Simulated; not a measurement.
# Nb3I8: relaxation and properties, part 2 of 2

This session takes Nb3I8 and sets out to relax cell and atoms.

DFT LDA, scalar-relativistic, plane waves, PAW. The steps go on from the part before.

## Step 4: Relaxing cell and atoms

The input, input.yaml:

```yaml
crystal:
  lattice:
    - [3.7350707293, 2.156444091, 13.5766413658]
    - [-3.7350707293, 2.156444091, 13.5766413658]
    - [0.0, -4.312888182, 13.5766413658]
  atoms:
    - { symbol: Nb, position: [0.5477785399, 0.1517101527, 0.5477785399] }
    - { symbol: Nb, position: [0.5477785399, 0.5477785399, 0.1517101527] }
    - { symbol: Nb, position: [0.1517101527, 0.5477785399, 0.5477785399] }
    - { symbol: Nb, position: [0.4522214601, 0.8482898473, 0.4522214601] }
    - { symbol: Nb, position: [0.8482898473, 0.4522214601, 0.4522214601] }
    - { symbol: Nb, position: [0.4522214601, 0.4522214601, 0.8482898473] }
    - { symbol: I, position: [0.2161766085, 0.2161766085, 0.2161766085] }
    - { symbol: I, position: [0.7838233915, 0.7838233915, 0.7838233915] }
    - { symbol: I, position: [0.3641065255, 0.3641065255, 0.3641065255] }
    - { symbol: I, position: [0.6358934745, 0.6358934745, 0.6358934745] }
    - { symbol: I, position: [0.8827128592, 0.3702764093, 0.8827128592] }
    - { symbol: I, position: [0.8827128592, 0.8827128592, 0.3702764093] }
    - { symbol: I, position: [0.3702764093, 0.8827128592, 0.8827128592] }
    - { symbol: I, position: [0.1172871408, 0.6297235907, 0.1172871408] }
    - { symbol: I, position: [0.6297235907, 0.1172871408, 0.1172871408] }
    - { symbol: I, position: [0.1172871408, 0.1172871408, 0.6297235907] }
    - { symbol: I, position: [0.29384269, 0.7967541232, 0.29384269] }
    - { symbol: I, position: [0.29384269, 0.29384269, 0.7967541232] }
    - { symbol: I, position: [0.7967541232, 0.29384269, 0.29384269] }
    - { symbol: I, position: [0.70615731, 0.2032458768, 0.70615731] }
    - { symbol: I, position: [0.2032458768, 0.70615731, 0.70615731] }
    - { symbol: I, position: [0.70615731, 0.70615731, 0.2032458768] }
basis:
  ecutwfc: 420
kpoints:
  mp_grid: { grid: [6, 6, 6] }
hamiltonian:
  xc: lda
scf:
  occupations: { method: gaussian, width: 0.01 }
output:
  forces: true
  stress: true
  eigenvalues: true
  write_density: true
  write_potential: true
  elf: true
  volumetric_format: npy
relax:
  adjacent_minimum: "off"
  f_tol: 0.005
  max_steps: 80
  cell: { stress_tol: 0.05 }
```

On the command line:

```bash
$ dft run input.yaml --threads 8 --pin off --max-ram 22528MiB --backend cpu --events-out ev --progress --plain --runs-dir out
```

What it wrote:

```text
Warning: RAYON_NUM_THREADS=8 ignored (pool sized by the plan → 8); use --threads N
basis.fft_grid_basis auto: the FFT boxes are laid along the combinations [[1, -1, 0], [0, 1, 0], [0, -1, 1]] of the cell's own vectors, 7.470, 14.245 and 7.470 Å long. The dense box has 50×96×50 points. Along the cell's own vectors, as sized, it would have 96×96×96, 3.69 times as many. Of the 12 symmetry operations that the crystal satisfies within crystal.symmetry.tolerance (time reversal apart; of a slab, those that keep its plane) the dense box along the cell's own vectors carries 12, and the one as laid loses 8 of those. basis.fft_grid_basis: typed keeps the cell's own vectors: state it where this run's energies or levels are differenced outside the engine with another run's, or held beside a run that keeps those vectors. Those combinations have planes normal to reciprocal vector 3, as the cell's own vectors have. Each planar average written beside output.write_density, output.write_potential has a row for each plane of the box: 50. The volumetric files lie along those combinations, not along the cell's own vectors: a cube or XSF file states them, and fields.json those of NumPy files.
Engine: dft, x86_64-unknown-linux-gnu
Pseudopotentials: kind: paw
Pseudopotential: Nb, paw, valence charge 13, recommended cutoff 420 eV (normal), Nb.paw
Pseudopotential: I, paw, valence charge 17, recommended cutoff 420 eV (normal), I.paw
Functional definition: SPW92
  exchange = slater_x
  correlation = pw_c
Crystal: 22 atoms, lattice volume = 656.116 Å³
Basis set: ecut = 420 eV, 12903 PW (Γ), FFT grids on a1−a2, a2, −a2+a3
Bands: 210, of which v1, the nominal top of the filled ones, is band 175 counted from 1 (174 counted from 0)
Symmetry: 12 space group operations
Space group: R-3m (ITA 166), of the structure as read, at distance tolerance 8.7e-5 Å
k-points: 32 of 216
Non-local potential: Nb, projectors of the file, l = 0: 3, l = 1: 2, l = 2: 2, l = 3: 1
Non-local potential: I, projectors of the file, l = 0: 2, l = 1: 2, l = 2: 2, l = 3: 2
PAW form: soft (Blöchl's): semilocal exchange-correlation on the pseudo side does not see the compensation charge
PAW frozen core: Nb, regenerated for the run's functional, and the local potential with it (the file was generated under x = pbe(κ = 0.804, μ = 0.2195149727645171), c = pbe(β = 0.06672455060314922))
PAW frozen core: I, regenerated for the run's functional, and the local potential with it (the file was generated under x = pbe(κ = 0.804, μ = 0.2195149727645171), c = pbe(β = 0.06672455060314922))
PAW one-centre angular grid: Nb, 590 points (default); XC on 64 Gauss nodes
PAW one-centre angular grid: I, 590 points (default); XC on 64 Gauss nodes
Initial density: superposition of atomic densities (neutral atoms: chi_scale 0, normalization atom), corrected by the library's trained network
Initial wavefunctions: pseudopotential atomic-orbital guess
Functional: x = slater, c = lda
SCF iter   1: F=—  HF=-144362.158892 eV  |F-HF|=—  |Δ(HF+E_count)|=         —  Δρ=6.17e-3  dr2=1.57e-1  ethr=1.77e-3  ⟨swp⟩=6.0  Hψ=26628  notcnv=0  defer=319
preconditioner: auto → Resta (q_TF=auto, 2.457 Å⁻¹)  ε∞=5.1  [insulator: Δε(μ)=0.081 eV  Ē_g=8.543 eV  σ=0.010 eV  W_gap=1.00  n_scr=148 (ndim 8)  ℏωp=17.3 eV  f_vac=0.044  D(μ)=0.00/eV (n_scr^D=0)  ε∞_Penn≈5.1]
SCF iter   2: F=—  HF=-144362.133518 eV  |F-HF|=—  |Δ(HF+E_count)|=   2.54e-2  Δρ=3.24e-3  dr2=3.92e-2  ethr=4.48e-5  ⟨swp⟩=2.0  Hψ=10001  notcnv=0  defer=950
SCF iter   3: F=—  HF=-144362.128268 eV  |F-HF|=—  |Δ(HF+E_count)|=   5.25e-3  Δρ=6.35e-4  dr2=6.11e-3  ethr=1.12e-5  ⟨swp⟩=2.3  Hψ=7888  notcnv=0  defer=950
SCF iter   4: F=—  HF=-144362.127593 eV  |F-HF|=—  |Δ(HF+E_count)|=   6.75e-4  Δρ=2.24e-4  dr2=6.48e-4  ethr=1.75e-6  ⟨swp⟩=2.0  Hψ=7700  notcnv=0  defer=950
SCF iter   5: F=—  HF=-144362.127533 eV  |F-HF|=—  |Δ(HF+E_count)|=   6.00e-5  Δρ=8.60e-5  dr2=1.38e-4  ethr=1.85e-7  ⟨swp⟩=2.0  Hψ=8181  notcnv=0  defer=950
SCF iter   6: F=—  HF=-144362.127528 eV  |F-HF|=—  |Δ(HF+E_count)|=   4.52e-6  Δρ=3.11e-5  dr2=1.95e-5  ethr=3.93e-8  ⟨swp⟩=2.0  Hψ=8046  notcnv=0  defer=950
SCF iter   7: F=—  HF=-144362.127562 eV  |F-HF|=—  |Δ(HF+E_count)|=   3.43e-5  Δρ=9.57e-6  dr2=9.81e-7  ethr=5.57e-9  ⟨swp⟩=2.0  Hψ=8336  notcnv=0  defer=950
SCF iter   8: F=-144362.127562 eV  HF=-144362.127562 eV  |F-HF|=6.20e-9  |Δ(HF+E_count)|=   1.77e-7  Δρ=2.64e-6  dr2=6.47e-8  ethr=2.86e-11  ⟨swp⟩=17.9  Hψ=58963  notcnv=0
SCF 1 converged in 8 iterations: F = -144362.127562 eV  dr2 = 6.47e-8
relax step   1: F+E_penalty+E_count = -144362.12756246 eV  Δ(F+E_penalty+E_count) = +0.000e0 eV  max|allowed force component| = 3.026e-2 eV/Å  Δτ_max = 0.0000 Å  P = -0.010 GPa  Ω = 656.116 Å³  (8 SCF iters, dr2 threshold 1.00e-7 eV, accepted)
[... 14 lines left out ...]
relax step   2: F+E_penalty+E_count = -144362.12287387 eV  Δ(F+E_penalty+E_count) = +4.689e-3 eV  max|allowed force component| = 6.863e-2 eV/Å  Δτ_max = 0.0214 Å  P = +0.063 GPa  Ω = 657.422 Å³  energy of the carried Pulay correction = -2.675e-4 eV  (7 SCF iters, dr2 threshold 5.72e-8 eV, rejected (line search))
[... 14 lines left out ...]
relax step   3: F+E_penalty+E_count = -144362.12775837 eV  Δ(F+E_penalty+E_count) = -1.959e-4 eV  max|allowed force component| = 6.453e-3 eV/Å  Δτ_max = 0.0030 Å  P = +0.004 GPa  Ω = 656.637 Å³  energy of the carried Pulay correction = -1.067e-4 eV  (10 SCF iters, accepted)
[... 11 lines left out ...]
relax step   4: F+E_penalty+E_count = -144362.12778790 eV  Δ(F+E_penalty+E_count) = -2.953e-5 eV  max|allowed force component| = 6.472e-3 eV/Å  Δτ_max = 0.0030 Å  P = +0.002 GPa  Ω = 656.592 Å³  energy of the carried Pulay correction = -9.748e-5 eV  (7 SCF iters, dr2 threshold 2.60e-9 eV, accepted)
[... 10 lines left out ...]
relax step   5: F+E_penalty+E_count = -144362.12779173 eV  Δ(F+E_penalty+E_count) = -3.835e-6 eV  max|allowed force component| = 4.235e-4 eV/Å  Δτ_max = 0.0004 Å  P = -0.003 GPa  Ω = 656.638 Å³  energy of the carried Pulay correction = -1.070e-4 eV  (6 SCF iters, dr2 threshold 2.62e-9 eV, accepted)
[... 7 lines left out ...]
relax step   6: F+E_penalty+E_count = -144362.12790306 eV  Δ(F+E_penalty+E_count) = -1.113e-4 eV  max|allowed force component| = 4.243e-4 eV/Å  Δτ_max = 0.0000 Å  P = -0.003 GPa  Ω = 656.638 Å³  stress off target by 3.29e-3 GPa  SCF on the basis re-selected at this cell (its energy is not comparable with the rows above)  (4 SCF iters)
basis re-selected at this cell: Δ(F+E_penalty+E_count) = -1.113e-4 eV, ΔP = -0.000 GPa vs the last step (what re-selecting the basis moved, of the pressure what is left beyond the Pulay correction that the steps carried, after the strain that the cell walked since its last selection, with what the two solves' SCF thresholds leave and, on support functions, any second-order correction that the steps lacked; it is no measure of the basis error at this ecutwfc). This SCF's stress stands 3.29e-3 GPa from its target on what of the cell is left free (relax.cell.stress_tol is 5.00e-2 GPa) and its largest allowed force component is 4.24e-4 eV/Å (relax.f_tol is 5.00e-3 eV/Å): within both
SCF converged after 4 iterations
Free energy (F): -144362.127903 eV
Harris-Foulkes:  -144362.127903 eV  (|F-HF|=5.82e-11)
Internal energy: -144362.127903 eV  (E = F + TS)
E sigma→0 (E₀):  -144362.127903 eV
Fermi energy:    10.266477 eV
--- Per-component energies (eV) ---
  E_band       = -6334.162309
  E_kinetic    = 5421.854291
  E_local      = -36327.551246  (includes V_loc(G=0)·N_el)
  E_nonlocal   = -621.022036
  E_hartree    = 17957.710857
  E_xc         = -3091.291903
  E_vxc        = -3344.809605  (∫ρ·V_xc dr)
  E_paw        = -92350.230787  (= ΣΔE_a)
  E_vpaw       = -7378.056367  (= ΣTr[D̂ρ^β])
  E_aug_tail   = 0.001020  (compensation charges beyond the density's cutoff)
  E_ewald      = -35366.651706
  E_core_change = 15.053607  (= ΣΔE_core)
  E_smearing   = -0.000000  (= −TS)
  E_closure    = 0.000000  (closes the sum)
  Σ components = -144362.127903   (vs F -144362.127903, Δ=0.00e0)
--- Forces (eV/Å), atoms counted from 1 ---
  atom   1  Nb    -0.00019920     0.00011501     0.00037004
  atom   2  Nb     0.00000000    -0.00023002     0.00037004
  atom   3  Nb     0.00019920     0.00011501     0.00037004
  atom   4  Nb     0.00019920    -0.00011501    -0.00037004
  atom   5  Nb    -0.00019920    -0.00011501    -0.00037004
  atom   6  Nb    -0.00000000     0.00023002    -0.00037004
  atom   7  I      0.00000000     0.00000000     0.00040843
  atom   8  I      0.00000000    -0.00000000    -0.00040843
  atom   9  I      0.00000000     0.00000000     0.00012896
  atom  10  I      0.00000000     0.00000000    -0.00012896
  atom  11  I     -0.00003457     0.00001996     0.00012493
  atom  12  I     -0.00000000    -0.00003992     0.00012493
  atom  13  I      0.00003457     0.00001996     0.00012493
  atom  14  I      0.00003457    -0.00001996    -0.00012493
  atom  15  I     -0.00003457    -0.00001996    -0.00012493
  atom  16  I      0.00000000     0.00003992    -0.00012493
  atom  17  I      0.00018736    -0.00010817    -0.00042428
  atom  18  I      0.00000000     0.00021634    -0.00042428
  atom  19  I     -0.00018736    -0.00010817    -0.00042428
  atom  20  I     -0.00018736     0.00010817     0.00042428
  atom  21  I      0.00018736     0.00010817     0.00042428
  atom  22  I     -0.00000000    -0.00021634     0.00042428
  max |Σ_I F_I| component: 1.46e-18 eV/Å
--- Stress (GPa, compression-positive) ---
       -0.003286       0.000000       0.000000
        0.000000      -0.003286      -0.000000
        0.000000      -0.000000      -0.002306
  P = ⅓ Tr σ = -0.0030 GPa (-0.030 kbar)
--- Band table (eV; the first three rows and the last of 32) ---
  k-point 0: bands = ["-45.0932", "-45.0932", "-45.0382", "-45.0382", "-45.0382", "-45.0382", "-36.1347", "-36.1347", "-36.1345", "-36.1345", "-36.1345", "-36.1345", "-36.1016", "-36.1016", "-36.1016", "-36.1016", "-35.6249", "-35.6249", "-35.6249", "-35.6249", "-35.6008", "-35.6008", "-35.6005", "-35.6005", "-35.6000", "-35.5993", "-35.5901", "-35.5898", "-35.5894", "-35.5894", "-35.5892", "-35.5892", "-35.5832", "-35.5832", "-35.5832", "-35.5832", "-35.5676", "-35.5675", "-35.5379", "-35.5370", "-35.5350", "-35.5350", "-35.5349", "-35.5349", "-35.5269", "-35.5269", "-35.5268", "-35.5268", "-35.5249", "-35.5240", "-35.5180", "-35.5173", "-35.5168", "-35.5168", "-35.5165", "-35.5165", "-35.0861", "-35.0861", "-35.0854", "-35.0854", "-35.0853", "-35.0853", "-35.0851", "-35.0851", "-35.0850", "-35.0850", "-35.0838", "-35.0836", "-35.0368", "-35.0368", "-35.0368", "-35.0368", "-35.0340", "-35.0340", "-34.9986", "-34.9985", "-34.9957", "-34.9957", "-34.9957", "-34.9957", "-34.9938", "-34.9937", "-34.9926", "-34.9926", "-34.9925", "-34.9925", "-21.4583", "-21.4583", "-21.3384", "-21.3384", "-21.3384", "-21.3384", "-21.3321", "-21.3321", "-21.2638", "-21.2638", "-21.2638", "-21.2638", "-21.0962", "-21.0962", "-20.9625", "-20.9625", "-20.9625", "-20.9625", "-4.5576", "-4.2894", "-4.0871", "-3.8715", "-3.3346", "-3.3346", "-3.2996", "-3.2845", "-3.1748", "-3.1748", "-3.1321", "-3.1236", "-2.7483", "-2.7483", "-2.6826", "-2.6826", "3.9336", "3.9336", "4.0706", "4.0706", "4.0793", "4.3150", "4.4566", "4.6876", "4.6876", "4.7806", "4.9530", "4.9530", "4.9664", "5.3228", "5.4308", "5.5832", "5.8560", "5.8560", "6.2661", "6.2661", "6.6613", "6.7762", "6.7762", "6.8545", "6.8798", "6.9032", "6.9032", "7.1277", "7.1329", "7.1329", "7.1658", "7.2179", "7.2179", "7.2435", "7.2435", "7.4127", "7.6690", "7.6757", "7.6757", "8.2969", "8.2969", "8.3699", "8.3699", "8.5870", "8.7425", "8.9586", "9.1363", "9.1363", "9.1408", "9.1408", "9.3817", "9.3817", "9.5118", "9.5118", "9.9443", "10.4815", "11.1252", "11.1252", "11.1573", "11.1573", "11.4941", "11.6105", "11.7269", "11.7269", "12.0104", "12.0104", "12.1587", "12.3012", "12.3012", "12.3047", "12.3047", "12.3790", "12.5730", "12.5730", "12.6083", "12.6083", "12.8078", "13.1672", "13.5902", "13.8337", "13.8337", "13.8506", "14.0725", "14.3345", "14.3345", "14.7425", "14.7425", "15.0113", "15.0581", "15.0865"]
[... 3 lines left out ...]
--- Relaxed structure (5 steps of the walk, 4 accepted, 1 SCFs on fresh bases) ---
  F+E_penalty+E_count = -144362.12790306 eV   max|allowed force component| = 4.243e-4 eV/Å   (the final SCF, on the basis selected at the relaxed cell)
  cell:  # Å, volume = 656.6381 Å³
    - [3.735940474072373, 2.1569462383821025, 13.581119712950446]
    - [-3.735940474072373, 2.1569462383821025, 13.581119712950446]
    - [-1.5931764958106893e-35, -4.313892476764205, 13.581119712950446]
  atoms:
    - { symbol: Nb, position: [0.5476681399193157, 0.15203513614508324, 0.5476681399193157] }
    - { symbol: Nb, position: [0.5476681399193156, 0.5476681399193156, 0.1520351361450833] }
    - { symbol: Nb, position: [0.15203513614508324, 0.5476681399193157, 0.5476681399193157] }
    - { symbol: Nb, position: [0.4523318600806843, 0.8479648638549169, 0.45233186008068427] }
    - { symbol: Nb, position: [0.8479648638549169, 0.4523318600806843, 0.45233186008068427] }
    - { symbol: Nb, position: [0.4523318600806843, 0.4523318600806843, 0.8479648638549168] }
    - { symbol: I, position: [0.2161491021123104, 0.2161491021123104, 0.2161491021123104] }
    - { symbol: I, position: [0.7838508978876895, 0.7838508978876895, 0.7838508978876895] }
    - { symbol: I, position: [0.3641436911025317, 0.3641436911025317, 0.3641436911025317] }
    - { symbol: I, position: [0.6358563088974685, 0.6358563088974685, 0.6358563088974685] }
    - { symbol: I, position: [0.8828189585470341, 0.37035232049275446, 0.8828189585470342] }
    - { symbol: I, position: [0.8828189585470342, 0.8828189585470342, 0.3703523204927544] }
    - { symbol: I, position: [0.37035232049275446, 0.8828189585470341, 0.8828189585470342] }
    - { symbol: I, position: [0.1171810414529657, 0.6296476795072454, 0.11718104145296568] }
    - { symbol: I, position: [0.6296476795072454, 0.1171810414529657, 0.11718104145296568] }
    - { symbol: I, position: [0.11718104145296573, 0.11718104145296573, 0.6296476795072454] }
    - { symbol: I, position: [0.29405181797065977, 0.7964333523937339, 0.2940518179706598] }
    - { symbol: I, position: [0.2940518179706597, 0.2940518179706597, 0.7964333523937339] }
    - { symbol: I, position: [0.7964333523937339, 0.29405181797065977, 0.2940518179706598] }
    - { symbol: I, position: [0.7059481820293403, 0.2035666476062662, 0.7059481820293403] }
    - { symbol: I, position: [0.2035666476062662, 0.7059481820293403, 0.7059481820293403] }
    - { symbol: I, position: [0.7059481820293403, 0.7059481820293403, 0.2035666476062662] }
```

It took 5.1 min on 8 threads of Intel Xeon at 2.70GHz, shared host; peak memory 6.5 GiB.

Relaxation path:

```csv
step,energy from step 1 (eV/cell),largest force component (eV/Å),pressure (GPa),volume (Å³)
1,0.0000,0.0303,-0.01,656.12
2,0.0047,0.0686,0.06,657.42
3,-0.0002,0.0065,0.00,656.64
4,-0.0002,0.0065,0.00,656.59
5,-0.0002,0.0004,0.00,656.64
6,-0.0003,0.0004,0.00,656.64
```

Step 1 is the start. Step 6 repeats the geometry before it on a plane-wave basis chosen anew for that cell, so its energy need not be comparable with the rows above. Step 2 was tried and not accepted.

|  | before | after | change |
| --- | --- | --- | --- |
| a (Å) | 14.245 | 14.250 | 0.0 % |
| b (Å) | 14.245 | 14.250 | 0.0 % |
| c (Å) | 14.245 | 14.250 | 0.0 % |
| volume (Å³/atom) | 29.82 | 29.85 | +0.1 % |
| shortest distance (Å) | 2.710 | 2.709 | 0.0 % |
| space group (0.01 Å) | R-3m | R-3m | same |

The run keeps the 12 symmetry operations of the start, so it could not have lowered the symmetry.

Density in a lattice plane of the grid's cell (edges 7.47 and 7.47 Å, at 0.136 of the third edge), which holds I.

Ten even steps from ' ' (0.04 e/Å³) to '@' (17.27 e/Å³):
```
              ::++--..                ..====..  
              --%%@@++..              ..##@@##::
              ..==%%##::                --##%%==
                  ::--..                  ..--::
                                                
                                                
                                                
                                                
                                                
                                                
                                      ..--::    
                ..::..                ::##@@++..
                  ....                  ==@@%%--
                                          --==::
                                                
                                                
                                                
                                                
                                                
                                                
```
Columns run along the first of these edges and rows up along the second, over one cell in 24 and 20 even steps from the bottom left corner. Atoms in the plane (fractional): I at (0.88, 0.88), I at (0.88, 0.37), I at (0.37, 0.88).

ELF in the same plane.

Values, 12 rows by 12 columns:
```
0.70 0.23 0.56 0.63 0.21 0.37 0.68 0.25 0.50 0.62 0.21 0.31
0.60 0.60 0.15 0.67 0.41 0.22 0.61 0.57 0.15 0.67 0.47 0.21
0.62 0.61 0.09 0.26 0.63 0.61 0.64 0.62 0.07 0.23 0.67 0.62
0.61 0.37 0.11 0.09 0.18 0.49 0.62 0.36 0.08 0.07 0.15 0.50
0.15 0.16 0.29 0.48 0.43 0.22 0.15 0.15 0.36 0.62 0.57 0.25
0.41 0.17 0.51 0.65 0.60 0.68 0.34 0.15 0.62 0.64 0.61 0.68
0.66 0.25 0.40 0.65 0.47 0.54 0.68 0.22 0.49 0.61 0.22 0.37
0.59 0.56 0.16 0.58 0.55 0.47 0.60 0.43 0.18 0.63 0.41 0.21
0.66 0.63 0.10 0.19 0.58 0.65 0.65 0.48 0.09 0.26 0.67 0.63
0.72 0.39 0.08 0.10 0.16 0.40 0.51 0.29 0.11 0.09 0.15 0.56
0.10 0.09 0.39 0.63 0.56 0.25 0.17 0.16 0.37 0.61 0.60 0.23
0.51 0.10 0.72 0.66 0.59 0.66 0.41 0.15 0.61 0.62 0.60 0.70
```
Columns run along the first of these edges and rows up along the second, over one cell in 12 and 12 even steps from the bottom left corner. Atoms in the plane (fractional): I at (0.88, 0.88), I at (0.88, 0.37), I at (0.37, 0.88).

Both are smooth fields of the valence electrons: close to the nuclei they are not physical.

The highest ELF values outside the cores: 0.83 beside I, off the lines to its neighbours, 1.3 Å from I; 0.77 on the I–Nb line, 1.2 Å from I; 0.58 between the atoms, 1.7 Å from Nb.

## Step 5: Summary of results

What follows sums up all 2 parts. Changes of volume or cell count from the first structure of part 1.

```
                                                               quantity                                                                        value
                                            relaxed cell (conventional)  a = 7.472 Å, b = 7.472 Å, c = 40.743 Å, α = 90.00°, β = 90.00°, γ = 120.00°
                                                   space group (0.01 Å)                                                               R-3m (No. 166)
                                                                 volume                                                                29.85 Å³/atom
formation energy (elements from runs with the same settings, not shown)                                                                -0.58 eV/atom
```

In words: The cell shrank by 5.6 % in volume on relaxing. LDA usually gives cells that are too small. Against the measured lattice constant c of Nb3I8, 41.715 Å (quoted in “Spectroscopic evidence of flat bands in breathing kagome semiconductor Nb3I8”, 2022, arxiv:2203.10547), the calculated 40.743 Å is off by -2.3 %. That is the cell relaxed with LDA, without thermal expansion or zero-point motion. These runs have no spin-orbit coupling; with I it would split and shift bands.
